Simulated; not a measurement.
# Al2O3: Si on a Al site, part 2 of 3

What does Si on a Al site do to the electrons of Al2O3? The defect is relaxed in a supercell and its densities are compared with the perfect crystal's.

DFT PBE, scalar-relativistic, plane waves, PAW. Earlier steps stand in the parts before.

## 3. Relaxing the defect cell


The input, input.yaml:

```yaml
crystal:
  lattice:
    - [-4.7605, -2.748476, 4.331867]
    - [4.7605, -2.748476, 4.331867]
    - [0.0, 5.496952, 4.331867]
  atoms:
    - { symbol: Si, position: [0.344585791, 0.3533884302, 0.3550146023], spin: 0.5 }
    - { symbol: Al, position: [0.85216, 0.85216, 0.35216] }
    - { symbol: Al, position: [0.85216, 0.35216, 0.85216] }
    - { symbol: Al, position: [0.35216, 0.85216, 0.85216] }
    - { symbol: Al, position: [0.1439454646, 0.14509497, 0.1473289822] }
    - { symbol: Al, position: [0.64784, 0.64784, 0.14784] }
    - { symbol: Al, position: [0.64784, 0.14784, 0.64784] }
    - { symbol: Al, position: [0.14784, 0.64784, 0.64784] }
    - { symbol: Al, position: [0.6493295618, 0.1450328178, 0.1464194322] }
    - { symbol: Al, position: [0.1474626998, 0.6496748965, 0.1487306358] }
    - { symbol: Al, position: [0.1442109333, 0.1516944568, 0.6478079689] }
    - { symbol: Al, position: [0.64784, 0.64784, 0.64784] }
    - { symbol: Al, position: [0.85216, 0.35216, 0.35216] }
    - { symbol: Al, position: [0.35216, 0.85216, 0.35216] }
    - { symbol: Al, position: [0.35216, 0.35216, 0.85216] }
    - { symbol: Al, position: [0.85216, 0.85216, 0.85216] }
    - { symbol: O, position: [0.0971719302, 0.3993715676, 0.2537648477] }
    - { symbol: O, position: [0.59666, 0.90334, 0.25] }
    - { symbol: O, position: [0.59666, 0.40334, 0.75] }
    - { symbol: O, position: [0.09666, 0.90334, 0.75] }
    - { symbol: O, position: [0.2511920116, 0.0945747373, 0.4065316533] }
    - { symbol: O, position: [0.75, 0.59666, 0.40334] }
    - { symbol: O, position: [0.75, 0.09666, 0.90334] }
    - { symbol: O, position: [0.25, 0.59666, 0.90334] }
    - { symbol: O, position: [0.3999990425, 0.246101899, 0.0991402664] }
    - { symbol: O, position: [0.90334, 0.75, 0.09666] }
    - { symbol: O, position: [0.90334, 0.25, 0.59666] }
    - { symbol: O, position: [0.40334, 0.75, 0.59666] }
    - { symbol: O, position: [0.90334, 0.09666, 0.25] }
    - { symbol: O, position: [0.4048199259, 0.5970257639, 0.2555403286], spin: 0.5 }
    - { symbol: O, position: [0.40334, 0.09666, 0.75] }
    - { symbol: O, position: [0.90334, 0.59666, 0.75] }
    - { symbol: O, position: [0.75, 0.40334, 0.09666] }
    - { symbol: O, position: [0.25, 0.90334, 0.09666] }
    - { symbol: O, position: [0.2512064524, 0.4038265213, 0.5961245288], spin: 0.5 }
    - { symbol: O, position: [0.75, 0.90334, 0.59666] }
    - { symbol: O, position: [0.600699585, 0.2497795233, 0.4050956702], spin: 0.5 }
    - { symbol: O, position: [0.09666, 0.75, 0.40334] }
    - { symbol: O, position: [0.09666, 0.25, 0.90334] }
    - { symbol: O, position: [0.59666, 0.75, 0.90334] }
magnetization:
  spin_polarized: true
basis:
  ecutwfc: 420
  fft_grid_basis: typed
kpoints:
  mp_grid: { grid: [3, 3, 3] }
hamiltonian:
  xc: pbe
  pseudopotentials: { kind: paw }
scf:
  occupations: { method: gaussian, width: 0.05 }
output:
  forces: true
  stress: false
  eigenvalues: false
  bader: false
  write_density: false
  volumetric_format: npy
  populations: true
relax:
  adjacent_minimum: "off"
  max_steps: 25
  f_tol: 0.05
```

Run with:

```console
dft run input.yaml --threads 4 --pin off --max-ram 10240MiB --backend cpu --events-out ev --progress --plain --runs-dir out
```

The log of the run:

```text
settings of this run that can trade accuracy for cost: output.eigenvalues: false. Do not mix this run's numbers with those of runs without the same settings; the input reference describes each key
Warning: RAYON_NUM_THREADS=4 ignored (pool sized by the plan → 4); use --threads N
Engine: dft, x86_64-unknown-linux-gnu
Pseudopotentials: kind: paw
Pseudopotential: Si, paw, valence charge 4, recommended cutoff 420 eV (normal), Si.paw
Pseudopotential: Al, paw, valence charge 3, recommended cutoff 420 eV (normal), Al.paw
Pseudopotential: O, paw, valence charge 6, recommended cutoff 420 eV (normal), O.paw
Functional definition: PBE
  parameter kappa = 0.804
  parameter beta = 0.06672455060314922
  exchange = pbe_x(kappa = kappa, mu = beta*pi^2/3)
  correlation = pbe_c(beta = beta)
Crystal: 40 atoms, lattice volume = 340.072 Å³
Basis set: ecut = 420 eV, 6681 PW (Γ), exchange–correlation on 96×96×96 points (8 copies of the dense FFT grid, shifted against one another)
Bands: 138, of which v1, the nominal top of the filled ones, is band 97 counted from 1 (96 counted from 0)
Symmetry: 1 space group operations
Space group: P1 (ITA 1), of the structure as read, at distance tolerance 7.0e-5 Å
Magnetic group: BNS 1.1 (UNI 1), of the structure as read, at distance tolerance 7.0e-5 Å
k-points: 14 of 27 (time reversal used)
Non-local potential: Si, projectors of the file, l = 0: 2, l = 1: 2, l = 2: 2
Non-local potential: Al, projectors of the file, l = 0: 2, l = 1: 2, l = 2: 1
Non-local potential: O, projectors of the file, l = 0: 2, l = 1: 2, l = 2: 1
PAW form: soft (Blöchl's): semilocal exchange-correlation on the pseudo side does not see the compensation charge
PAW one-centre angular grid: Si, 110 points (default); XC on 64 Gauss nodes
PAW one-centre angular grid: Al, 110 points (default); XC on 64 Gauss nodes
PAW one-centre angular grid: O, 110 points (default); XC on 64 Gauss nodes
Initial density: superposition of atomic densities (chi_scale 0.1, normalization cell, long waves kept (reshape's long-wave potential 0.02 eV rms))
Starting moments: Σ|m| = 2 μB on 4 of 40 sites
Initial wavefunctions: pseudopotential atomic-orbital guess
Functional: x = pbe(κ = 0.804, μ = 0.2195149727645171), c = pbe(β = 0.06672455060314922)
SCF iter   1: F=—  HF=-22385.667609 eV  |F-HF|=—  |Δ(HF+E_count)|=         —  Δρ=6.81e-2 (↑6.22e-2 ↓6.81e-2)  dr2=5.31e1  dr2_m=4.67e-1  M=0.481 μB ∫|m|=0.576 μB  β_m=0.30  ethr=3.10e-3  ⟨swp⟩=7.0  Hψ=17837  notcnv=0  defer=347
preconditioner: auto → Kerker (q_TF=auto, 2.482 Å⁻¹)  [metal: Δε(μ)=0.075 eV  Ē_g=18.450 eV  σ=0.050 eV  W_gap=0.49  n_scr=86 (ndim 8)  ℏωp=28.0 eV  f_vac=0.000  D(μ)=1.38/eV (n_scr^D=0)]
spin=Collinear: Kerker preconditioning applied to the charge; magnetization (m = ρ↑ − ρ↓) channel mixes plain (no charge-response kernel on spin).
SCF iter   2: F=—  HF=-22375.250328 eV  |F-HF|=—  |Δ(HF+E_count)|=    1.04e1  Δρ=3.79e-2 (↑3.42e-2 ↓3.79e-2)  dr2=1.71e1  dr2_m=2.44e-1  M=0.481 μB ∫|m|=0.557 μB  β_m=0.30  ethr=3.10e-3  ⟨swp⟩=2.0  Hψ=7014  notcnv=0  defer=993
preconditioner: auto → Resta (q_TF=auto, 2.482 Å⁻¹)  ε∞=3.4  [insulator: Δε(μ)=0.074 eV  Ē_g=17.990 eV  σ=0.050 eV  W_gap=0.53  n_scr=86 (ndim 8)  ℏωp=28.0 eV  f_vac=0.000  D(μ)=1.84/eV (n_scr^D=6)  ε∞_Penn≈3.4]
spin=Collinear: Resta preconditioning applied to the charge; magnetization (m = ρ↑ − ρ↓) channel mixes plain (no charge-response kernel on spin).
SCF iter   3: F=—  HF=-22370.998590 eV  |F-HF|=—  |Δ(HF+E_count)|=    4.25e0  Δρ=1.84e-2 (↑1.84e-2 ↓1.80e-2)  dr2=1.79e0  dr2_m=1.31e-1  M=0.482 μB ∫|m|=0.549 μB  β_m=0.30  ethr=3.10e-3  ⟨swp⟩=3.3  Hψ=6197  notcnv=0  defer=997
SCF iter   4: F=—  HF=-22370.862578 eV  |F-HF|=—  |Δ(HF+E_count)|=   1.36e-1  Δρ=5.07e-3 (↑4.99e-3 ↓5.07e-3)  dr2=3.11e-2  dr2_m=6.84e-2  M=0.493 μB ∫|m|=0.549 μB  β_m=0.30  ethr=9.26e-4  ⟨swp⟩=2.2  Hψ=4631  notcnv=0  defer=1005
SCF iter   5: F=—  HF=-22370.890418 eV  |F-HF|=—  |Δ(HF+E_count)|=   2.78e-2  Δρ=3.73e-3 (↑3.72e-3 ↓3.73e-3)  dr2=1.10e-2  dr2_m=3.81e-2  M=0.487 μB ∫|m|=0.535 μB  β_m=0.30  ethr=1.61e-5  ⟨swp⟩=2.5  Hψ=4919  notcnv=0  defer=1005
SCF iter   6: F=—  HF=-22370.906951 eV  |F-HF|=—  |Δ(HF+E_count)|=   1.65e-2  Δρ=2.69e-3 (↑2.69e-3 ↓2.64e-3)  dr2=1.44e-3  dr2_m=2.15e-2  M=0.483 μB ∫|m|=0.525 μB  β_m=0.30  ethr=5.71e-6  ⟨swp⟩=2.0  Hψ=4873  notcnv=0  defer=1005
SCF iter   7: F=—  HF=-22370.913037 eV  |F-HF|=—  |Δ(HF+E_count)|=   6.09e-3  Δρ=1.98e-3 (↑1.97e-3 ↓1.98e-3)  dr2=3.04e-4  dr2_m=1.21e-2  M=0.483 μB ∫|m|=0.521 μB  β_m=0.30  ethr=7.45e-7  ⟨swp⟩=2.0  Hψ=5766  notcnv=0  defer=1005
Mixer restart at iter 7: flushing history
spin-set hold released at iteration 7 (site moments contracting): the magnetisation degrees of freedom join the quasi-Newton model from the next iteration; the mixer history was flushed
SCF iter   8: F=—  HF=-22370.915535 eV  |F-HF|=—  |Δ(HF+E_count)|=   2.50e-3  Δρ=1.49e-3 (↑1.48e-3 ↓1.49e-3)  dr2=1.65e-4  dr2_m=6.86e-3  M=0.483 μB ∫|m|=0.517 μB  β_m=0.65  ethr=1.58e-7  ⟨swp⟩=2.1  Hψ=5642  notcnv=0  defer=1005
SCF iter   9: F=—  HF=-22370.918780 eV  |F-HF|=—  |Δ(HF+E_count)|=   3.24e-3  Δρ=7.67e-5 (↑7.02e-5 ↓7.67e-5)  dr2=7.94e-6  dr2_m=1.48e-5  M=0.482 μB ∫|m|=0.510 μB  β_m=0.77  ethr=8.53e-8  ⟨swp⟩=3.0  Hψ=7670  notcnv=0  defer=1005
SCF iter  10: F=—  HF=-22370.918805 eV  |F-HF|=—  |Δ(HF+E_count)|=   2.47e-5  Δρ=3.10e-5 (↑3.10e-5 ↓2.45e-5)  dr2=3.26e-6  dr2_m=1.56e-6  M=0.482 μB ∫|m|=0.510 μB  β_m=0.82  ethr=4.12e-9  ⟨swp⟩=3.0  Hψ=9047  notcnv=0
SCF iter  11: F=-22370.918807 eV  HF=-22370.918807 eV  |F-HF|=5.77e-7  |Δ(HF+E_count)|=   2.55e-6  Δρ=1.29e-5 (↑9.87e-6 ↓1.29e-5)  dr2=1.06e-6  dr2_m=8.45e-8  M=0.482 μB ∫|m|=0.510 μB  ethr=1.69e-9  ⟨swp⟩=2.9  Hψ=7464  notcnv=0
SCF 1 converged in 11 iterations: F = -22370.918807 eV  dr2 = 1.06e-6
relax step   1: F+E_penalty+E_count = -22370.91880653 eV  Δ(F+E_penalty+E_count) = +0.000e0 eV  max|allowed force component| = 8.813e-1 eV/Å  Δτ_max = 0.0000 Å  (11 SCF iters, dr2 threshold 6.25e-5 eV, accepted)
[... from here on, the SCF cycles and remarks between the steps are left out ...]
relax step   2: F+E_penalty+E_count = -22371.00879235 eV  Δ(F+E_penalty+E_count) = -8.999e-2 eV  max|allowed force component| = 5.044e-1 eV/Å  Δτ_max = 0.0288 Å  (6 SCF iters, dr2 threshold 4.85e-5 eV, accepted)
relax step   3: F+E_penalty+E_count = -22371.13523881 eV  Δ(F+E_penalty+E_count) = -1.264e-1 eV  max|allowed force component| = 4.943e-1 eV/Å  Δτ_max = 0.1337 Å  (7 SCF iters, dr2 threshold 1.59e-5 eV, accepted)
relax step   4: F+E_penalty+E_count = -22371.22048850 eV  Δ(F+E_penalty+E_count) = -8.525e-2 eV  max|allowed force component| = 3.190e-1 eV/Å  Δτ_max = 0.0758 Å  (6 SCF iters, dr2 threshold 8.00e-5 eV, accepted)
relax step   5: F+E_penalty+E_count = -22370.42297047 eV  Δ(F+E_penalty+E_count) = +7.975e-1 eV  max|allowed force component| = 4.413e0 eV/Å  Δτ_max = 0.1999 Å  (7 SCF iters, dr2 threshold 4.24e-5 eV, rejected (line search))
relax step   6: F+E_penalty+E_count = -22371.22956275 eV  Δ(F+E_penalty+E_count) = -9.074e-3 eV  max|allowed force component| = 3.220e-1 eV/Å  Δτ_max = 0.1000 Å  (9 SCF iters, accepted)
relax step   7: F+E_penalty+E_count = -22371.24752692 eV  Δ(F+E_penalty+E_count) = -1.796e-2 eV  max|allowed force component| = 8.563e-2 eV/Å  Δτ_max = 0.0593 Å  (5 SCF iters, dr2 threshold 4.32e-5 eV, accepted)
relax step   8: F+E_penalty+E_count = -22371.25086325 eV  Δ(F+E_penalty+E_count) = -3.336e-3 eV  max|allowed force component| = 3.252e-2 eV/Å  Δτ_max = 0.0136 Å  (7 SCF iters, accepted)
SCF converged after 7 iterations
Magnetization: 1.0000 μB (97.0000 up, 96.0000 down)
Absolute magnetization: 1.0498 μB (∫|ρ↑−ρ↓|, with the PAW one-centre terms)
Spin contamination: 0.0018 ħ² per cell (⟨S²⟩ above its minimum at these occupations)
Per-site moments (μB) at R_I (Å): [(0.185764708947762, 0.7255777352719484), (0.00014863286753458824, 0.7626525467588211), (0.000149373670127471, 0.7626356051829657), (0.00014903389910482477, 0.7626415807294232), (-0.0007340055987357739, 0.7883207241412155), (0.0009712826216751379, 0.7626294441176622), (0.0009772525475161308, 0.7625872395723368), (0.0009755808254676137, 0.7627358418211865), (-5.740561838111243e-5, 0.7476441924680628), (-5.575269152634412e-5, 0.7478141461609761), (-5.3939868503564056e-5, 0.7477457483345654), (0.0003056949220635392, 0.7644199680501038), (0.0026017579746587913, 0.7404794977669671), (0.0026133639959120317, 0.7404504126038124), (0.0026046576698362843, 0.7404730299262813), (0.00020747939101456884, 0.7601292139503951), (0.06509344398649124, 0.7404794977669671), (0.002992743934157192, 0.7644208403824554), (0.0010380903139277787, 0.7644384920739301), (0.0010877388329848313, 0.7601292139503951), (0.06520881265000661, 0.7404504126038124), (0.001038623282856235, 0.7644199680501038), (0.001086664355146765, 0.7601978225493069), (0.002987613092738296, 0.7644638466144253), (0.06528727654528924, 0.7404730299262813), (0.0010858667790856079, 0.7602391844153331), (0.0029936294648070356, 0.7643542712798562), (0.0010409682653937762, 0.764447952030463), (0.0020306571818245163, 0.7626525467588211), (0.044607789610580255, 0.7256410761775803), (0.004063064889462922, 0.7625872395723368), (0.0008986558134822191, 0.763611881700451), (0.004049226477694426, 0.7626294441176622), (0.0020369573582035704, 0.7626415807294232), (0.04447598458464077, 0.7255777352719484), (0.0009003718801303688, 0.7636238761660031), (0.044662197286486564, 0.7258600581999157), (0.004057453998075923, 0.7627358418211865), (0.0020284644766294982, 0.7626356051829657), (0.0008975975040652301, 0.7636855800590148)]
Free energy (F): -22371.250863 eV
Harris-Foulkes:  -22371.250863 eV  (|F-HF|=6.04e-10)
Internal energy: -22371.250863 eV  (E = F + TS)
E sigma→0 (E₀):  -22371.250863 eV
Entropy (-TS):   -0.000000 eV (-0.000 meV/atom)
Fermi energy:    13.231640 eV
--- Per-component energies (eV) ---
  E_band       = 282.106228
  E_kinetic    = 4760.327608
  E_local      = -7902.363260  (includes V_loc(G=0)·N_el)
  E_nonlocal   = 1316.131999
  E_hartree    = 2925.606380
  E_xc         = -2472.156512
  E_vxc        = -2809.168964  (∫ρ·V_xc dr)
  E_paw        = -11333.920702  (= ΣΔE_a)
  E_vpaw       = -934.093920  (= ΣTr[D̂ρ^β])
  E_aug_tail   = 0.060660  (compensation charges beyond the density's cutoff)
  E_ewald      = -9664.937036
  E_smearing   = -0.000000  (= −TS)
  E_closure    = -0.000000  (closes the sum)
  Σ components = -22371.250863   (vs F -22371.250863, Δ=0.00e0)
--- Forces (eV/Å), atoms counted from 1 ---
  atom   1  Si     0.00424328     0.00524838     0.03251593
  atom   2  Al    -0.00102339     0.00640850     0.00300577
  atom   3  Al     0.00549251    -0.00431557    -0.00006535
  atom   4  Al    -0.01122200    -0.00548983     0.00060648
  atom   5  Al     0.00765832     0.00191195     0.00135867
  atom   6  Al     0.00197802     0.00862055    -0.00714679
  atom   7  Al     0.00243347    -0.00890571    -0.00404480
  atom   8  Al    -0.00911747    -0.00714141    -0.01018693
  atom   9  Al    -0.00658828    -0.00327306     0.01398755
  atom  10  Al    -0.00339437     0.00855181     0.00744563
  atom  11  Al     0.00311068    -0.00673468     0.01054513
  atom  12  Al     0.00068929    -0.00027532    -0.00873556
  atom  13  Al     0.00881735     0.00636122     0.00026047
  atom  14  Al    -0.01489361     0.01064653    -0.00143681
  atom  15  Al     0.00337755    -0.01663113    -0.00134166
  atom  16  Al     0.00160580     0.00306885    -0.00973512
  atom  17  O     -0.01262419    -0.00705355     0.01306200
  atom  18  O      0.00505249    -0.00625291     0.00011585
  atom  19  O     -0.00030813     0.00508760     0.00209570
  atom  20  O      0.00137750    -0.00231607     0.00409333
  atom  21  O      0.00939454    -0.00803218     0.00963614
  atom  22  O     -0.00098185    -0.00251933     0.00119639
  atom  23  O      0.00367933     0.00833716     0.00316673
  atom  24  O      0.00538194     0.00575521     0.00413150
  atom  25  O     -0.00009587     0.00770548     0.01070849
  atom  26  O     -0.00113579    -0.00308781     0.00066483
  atom  27  O     -0.00657426     0.00319986     0.00102698
  atom  28  O      0.00109293     0.00226773    -0.00264640
  atom  29  O      0.00033410     0.00011029    -0.00524017
  atom  30  O      0.00803893    -0.01126409    -0.01894283
  atom  31  O      0.00303119     0.00772204    -0.00131862
  atom  32  O     -0.00206009     0.00099523     0.00209498
  atom  33  O     -0.00649823     0.00160067    -0.00311941
  atom  34  O     -0.00029316    -0.00363986    -0.00254155
  atom  35  O      0.00055104     0.01285783    -0.02230355
  atom  36  O      0.00023700    -0.00039809     0.00053922
  atom  37  O      0.00145317    -0.00772876    -0.02513540
  atom  38  O     -0.00443244    -0.00586839    -0.00028880
  atom  39  O     -0.00069413     0.00291359     0.00054979
  atom  40  O      0.00290399     0.00155404     0.00140333
  max |Σ_I F_I| component: 1.89e-5 eV/Å
--- Relaxed structure (8 steps of the walk, 7 accepted, 0 SCFs on fresh bases) ---
  F+E_penalty+E_count = -22371.25086325 eV   max|allowed force component| = 3.252e-2 eV/Å
  atoms:
    - { symbol: Si, position: [0.36704478723669076, 0.36699051644273023, 0.36767217237793026] }
    - { symbol: Al, position: [0.852930574607083, 0.8540474568422627, 0.35294312134600125] }
    - { symbol: Al, position: [0.8540054496262077, 0.35231398123733676, 0.8536239943237512] }
    - { symbol: Al, position: [0.35226540225668307, 0.8530070007903647, 0.8546947775959037] }
    - { symbol: Al, position: [0.15336965134354447, 0.1533600133900571, 0.15401565526117791] }
    - { symbol: Al, position: [0.6523905957242753, 0.6504950069393447, 0.1477826094501088] }
    - { symbol: Al, position: [0.6504602234067798, 0.1471011346963657, 0.6530949076588286] }
    - { symbol: Al, position: [0.14710267354455314, 0.6524344876800698, 0.6511721513078956] }
    - { symbol: Al, position: [0.646364648295423, 0.14642443268059951, 0.1436562439442646] }
    - { symbol: Al, position: [0.14300705433975108, 0.646471015282291, 0.14705854875899674] }
    - { symbol: Al, position: [0.14637035716117502, 0.14297925968273872, 0.6471243096589394] }
    - { symbol: Al, position: [0.6482915601958513, 0.6483270741059035, 0.6489654442214274] }
    - { symbol: Al, position: [0.8518812810598836, 0.3530782527949281, 0.3508505054267818] }
    - { symbol: Al, position: [0.35017103596717675, 0.851953824058385, 0.35374581873545496] }
    - { symbol: Al, position: [0.3530746894152178, 0.3501764145928593, 0.8525464083433663] }
    - { symbol: Al, position: [0.8519817483236728, 0.8519834158222813, 0.8526405347660582] }
    - { symbol: O, position: [0.08093824682335807, 0.40716836070705087, 0.2348858896665543] }
    - { symbol: O, position: [0.5953856801217379, 0.9044638478468656, 0.2527242870234187] }
    - { symbol: O, position: [0.5976371328733727, 0.40326142309927526, 0.749304348420442] }
    - { symbol: O, position: [0.09624848999870417, 0.9005725173725562, 0.7532884120847438] }
    - { symbol: O, position: [0.234258021623851, 0.08102289678416766, 0.40782938719826956] }
    - { symbol: O, position: [0.7486367774527865, 0.5976361920795702, 0.40391816625320165] }
    - { symbol: O, position: [0.752620590039361, 0.09627953644696408, 0.9012042575538146] }
    - { symbol: O, position: [0.252063423504721, 0.5953736190671826, 0.9051074623512214] }
    - { symbol: O, position: [0.4071021328917118, 0.23418709350977523, 0.08160782481126908] }
    - { symbol: O, position: [0.900565789916942, 0.7525977937286864, 0.09693943741062949] }
    - { symbol: O, position: [0.9044837904246239, 0.25209937279886147, 0.5960314896169305] }
    - { symbol: O, position: [0.4032600463404332, 0.7487847487295455, 0.5983141997556577] }
    - { symbol: O, position: [0.8987803407436262, 0.09843115601794727, 0.24907042423010933] }
    - { symbol: O, position: [0.40813955082340597, 0.5955818704035245, 0.25677709626494527] }
    - { symbol: O, position: [0.4032042847721283, 0.09501203376780737, 0.7425431388322792] }
    - { symbol: O, position: [0.9036500898802354, 0.5968674700039232, 0.7519037113197571] }
    - { symbol: O, position: [0.7418480162828753, 0.40324060351189306, 0.09563684140296685] }
    - { symbol: O, position: [0.24840613828577174, 0.8987552830641067, 0.09910269246480569] }
    - { symbol: O, position: [0.2561142360200467, 0.408247705543084, 0.5961880858025188] }
    - { symbol: O, position: [0.7512467799214733, 0.9036810780382099, 0.5975160255313983] }
    - { symbol: O, position: [0.5956435064833415, 0.25596373275409334, 0.40887632021153564] }
    - { symbol: O, position: [0.09491701568528305, 0.741983995411803, 0.4039136517512429] }
    - { symbol: O, position: [0.09840457758416576, 0.24843650713378604, 0.8993734568206064] }
    - { symbol: O, position: [0.5968370071020731, 0.7512534588408004, 0.9043351064447926] }
--- Löwdin populations: 40 sites ---
  site symbol       q [e]    m [muB]
     0     Si      2.7044     0.5516
     1     Al      1.7075     0.0018
     2     Al      1.7075     0.0018
     3     Al      1.7075     0.0019
     4     Al      1.7297     0.0005
     5     Al      1.7137     0.0053
     6     Al      1.7136     0.0054
     7     Al      1.7137     0.0054
     8     Al      1.7114     0.0002
     9     Al      1.7114     0.0002
    10     Al      1.7113     0.0002
    11     Al      1.7141     0.0019
    12     Al      1.7185     0.0121
    13     Al      1.7186     0.0121
    14     Al      1.7185     0.0121
    15     Al      1.7041     0.0013
    16      O      6.7987     0.0659
    17      O      6.8004     0.0032
    18      O      6.8029     0.0013
    19      O      6.8035     0.0010
    20      O      6.7987     0.0660
    21      O      6.8029     0.0013
    22      O      6.8034     0.0010
    23      O      6.8004     0.0032
    24      O      6.7987     0.0661
    25      O      6.8034     0.0010
    26      O      6.8004     0.0032
    27      O      6.8028     0.0013
    28      O      6.7968     0.0022
    29      O      6.7404     0.0440
    30      O      6.8011     0.0043
    31      O      6.7996     0.0010
    32      O      6.8010     0.0043
    33      O      6.7968     0.0022
    34      O      6.7404     0.0438
    35      O      6.7996     0.0010
    36      O      6.7404     0.0440
    37      O      6.8010     0.0043
    38      O      6.7968     0.0022
    39      O      6.7996     0.0009
  spilling = 0.008110 (of n_electrons = 193.000000)
settings of this run that can trade accuracy for cost: output.eigenvalues: false. Do not mix this run's numbers with those of runs without the same settings; the input reference describes each key
```

Wall time 2.9 min (4 threads of Intel Xeon Platinum 8488C (Sapphire Rapids), shared host); peak memory 1.8 GiB.

```csv
step,energy from step 1 (eV),largest force component (eV/Å)
1,0.000,0.881
2,-0.090,0.504
3,-0.216,0.494
4,-0.302,0.319
5,0.496,4.413
6,-0.311,0.322
7,-0.329,0.086
8,-0.332,0.033
```

[end of part 2 of 3]
